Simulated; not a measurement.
# Tc (P6_3/mmc): all-electron equation of state

Where is the equilibrium volume of Tc (P6_3/mmc) with all electrons, and how stiff is it? Aim: an all-electron equation of state, for Tc (P6_3/mmc), run from a script.

Program: an electronic-structure code, driven from Python. Level of theory: DFT PBEsol, all-electron LAPW. These are calculated values, not measurements.

### 1 Starting point

Symmetry: P6_3/mmc, No. 194, hexagonal system. Conventional cell: a = 2.740 Å, b = 2.740 Å, c = 4.398 Å, α = 90.00°, β = 90.00°, γ = 120.00°. Around Tc (site symmetry -6m2) lie 12 Tc at 2.71 to 2.74 Å.

The script holds or builds the structure itself.

### 2 The code

Contents of run_eos_lapw.py:

```python
"""All-electron equation of state of Tc."""

import dft as az
from ase.eos import EquationOfState
from ase.units import GPa
import numpy as np

VECTORS = np.array([
    [2.74, 0.0, 0.0],
    [-1.37, 2.37291, 0.0],
    [0.0, 0.0, 4.398],
])
SITES = [
    ("Tc", [1 / 3, 2 / 3, 0.25]),
    ("Tc", [2 / 3, 1 / 3, 0.75]),
]


def build(cell):
    crystal = az.Crystal(lattice=az.Lattice.of(cell))
    for symbol, position in SITES:
        crystal = crystal.atom(symbol, position)
    return crystal


def main() -> None:
    volumes, energies = [], []
    for scale in np.linspace(0.92, 1.08, 5):
        cell = VECTORS * scale ** (1 / 3)
        base = (
            build(cell).calculation()
            .scf(tolerance=1e-09)
            .occupations("fermi_dirac", width=0.15)
            .functional("pbesol")
            .kpoints(12, 12, 7)
            .pseudopotentials("all_electron", lapw=True)
        )
        report = base.run(threads=1).report
        volumes.append(abs(np.linalg.det(cell)) / len(SITES))
        energies.append(report["free_energy_ev"] / len(SITES))
        print(f"{scale:.3f} {volumes[-1]:9.4f} A^3/atom {energies[-1]:16.5f} eV/atom  (estimated basis error {1000 * report['lapw_basis_errors']['total_ev_per_atom']:.2f} meV/atom)")
    v0, e0, bulk = EquationOfState(volumes, energies, eos="birchmurnaghan").fit()
    print(f"V0 = {v0:.4f} A^3/atom, B0 = {bulk / GPa:.1f} GPa")


if __name__ == "__main__":
    main()
```

### 3 The calls as engine input

The package turns the script's settings into the engine's input (first run):

```yaml
crystal:
  lattice:
    - [2.6648933838396656, 0.0, 0.0]
    - [-1.3324466919198328, 2.3078657516229857, 0.0]
    - [0.0, 0.0, 4.277445657710528]
  atoms:
    - { symbol: Tc, position: [0.3333333333333333, 0.6666666666666666, 0.25] }
    - { symbol: Tc, position: [0.6666666666666666, 0.3333333333333333, 0.75] }
kpoints:
  mp_grid:
    grid: [12, 12, 7]
hamiltonian:
  xc: pbesol
  pseudopotentials:
    kind: all_electron
    lapw: {}
scf:
  convergence:
    dr2_threshold: 1.0e-09
  occupations:
    method: fermi_dirac
    width: 0.15
```

### 4 The run

Started as:

```sh
> python run_eos_lapw.py
```

The program printed:

```text
0.920   13.1536 A^3/atom    -116566.01972 eV/atom  (estimated basis error 0.05 meV/atom)
0.960   13.7255 A^3/atom    -116566.07452 eV/atom  (estimated basis error 0.05 meV/atom)
1.000   14.2974 A^3/atom    -116566.07619 eV/atom  (estimated basis error 0.05 meV/atom)
1.040   14.8693 A^3/atom    -116566.03529 eV/atom  (estimated basis error 0.05 meV/atom)
1.080   15.4412 A^3/atom    -116565.96040 eV/atom  (estimated basis error 0.05 meV/atom)
V0 = 14.0260 A^3/atom, B0 = 323.4 GPa
```

It took 2 min on 1 thread of Arm Neoverse V2, shared host; peak memory 0.54 GiB.

### 5 What changed from run to run

The engine's inputs for some of the other runs:

Run 2, against run 1:

```diff
@@ -3,3 +3,3 @@
-    - [2.6648933838396656, 0.0, 0.0]
-    - [-1.3324466919198328, 2.3078657516229857, 0.0]
-    - [0.0, 0.0, 4.277445657710528]
+    - [2.7029684334661956, 0.0, 0.0]
+    - [-1.3514842167330978, 2.3408397173198066, 0.0]
+    - [0.0, 0.0, 4.338560281162163]
```

Run 3, against run 1:

```diff
@@ -3,3 +3,3 @@
-    - [2.6648933838396656, 0.0, 0.0]
-    - [-1.3324466919198328, 2.3078657516229857, 0.0]
-    - [0.0, 0.0, 4.277445657710528]
+    - [2.74, 0.0, 0.0]
+    - [-1.37, 2.37291, 0.0]
+    - [0.0, 0.0, 4.398]
```

Run 4, against run 1:

```diff
@@ -3,3 +3,3 @@
-    - [2.6648933838396656, 0.0, 0.0]
-    - [-1.3324466919198328, 2.3078657516229857, 0.0]
-    - [0.0, 0.0, 4.277445657710528]
+    - [2.7760567664672857, 0.0, 0.0]
+    - [-1.3880283832336429, 2.4041360809189367, 0.0]
+    - [0.0, 0.0, 4.455875058001139]
```

### 6 The runs side by side

From the records of these 5 runs:

```csv
run,volume (Å³/atom),energy from run 3 (meV/atom),SCF cycles,CPU time (s)
1,13.154,56.47,9,23
2,13.726,1.67,9,23
3,14.297,0.00,9,24
4,14.869,40.90,9,23
5,15.441,115.79,10,25
```

Energies are free energies F = E - TS of the smeared occupations. 

### 7 Outcome

```
                      quantity            value
                 runs compared                5
               range of energy  115.79 meV/atom
lowest point, volume (Å³/atom)           14.297
      equilibrium volume (fit)    14.03 Å³/atom
            bulk modulus (fit)          323 GPa
```

**Reading.** A third-order Birch-Murnaghan fit through the 5 points has its minimum at 14.03 Å³ an atom, 1.9 % below the typed cell, with a bulk modulus of 323 GPa and dB/dP = 4.5. From that minimum the energy rises by 61.6 meV an atom on the compressed side and 120.9 meV on the expanded side. Notes:
- All-electron totals depend on functional, relativistic treatment and basis; only differences at equal settings carry meaning.
- Spin is left out of this run.
- Shape and fractional positions are held along the curve, so the bulk modulus is an upper value where they are free to relax.
- The smearing is wide enough that free energy and stress hold a thermal part of the electrons.
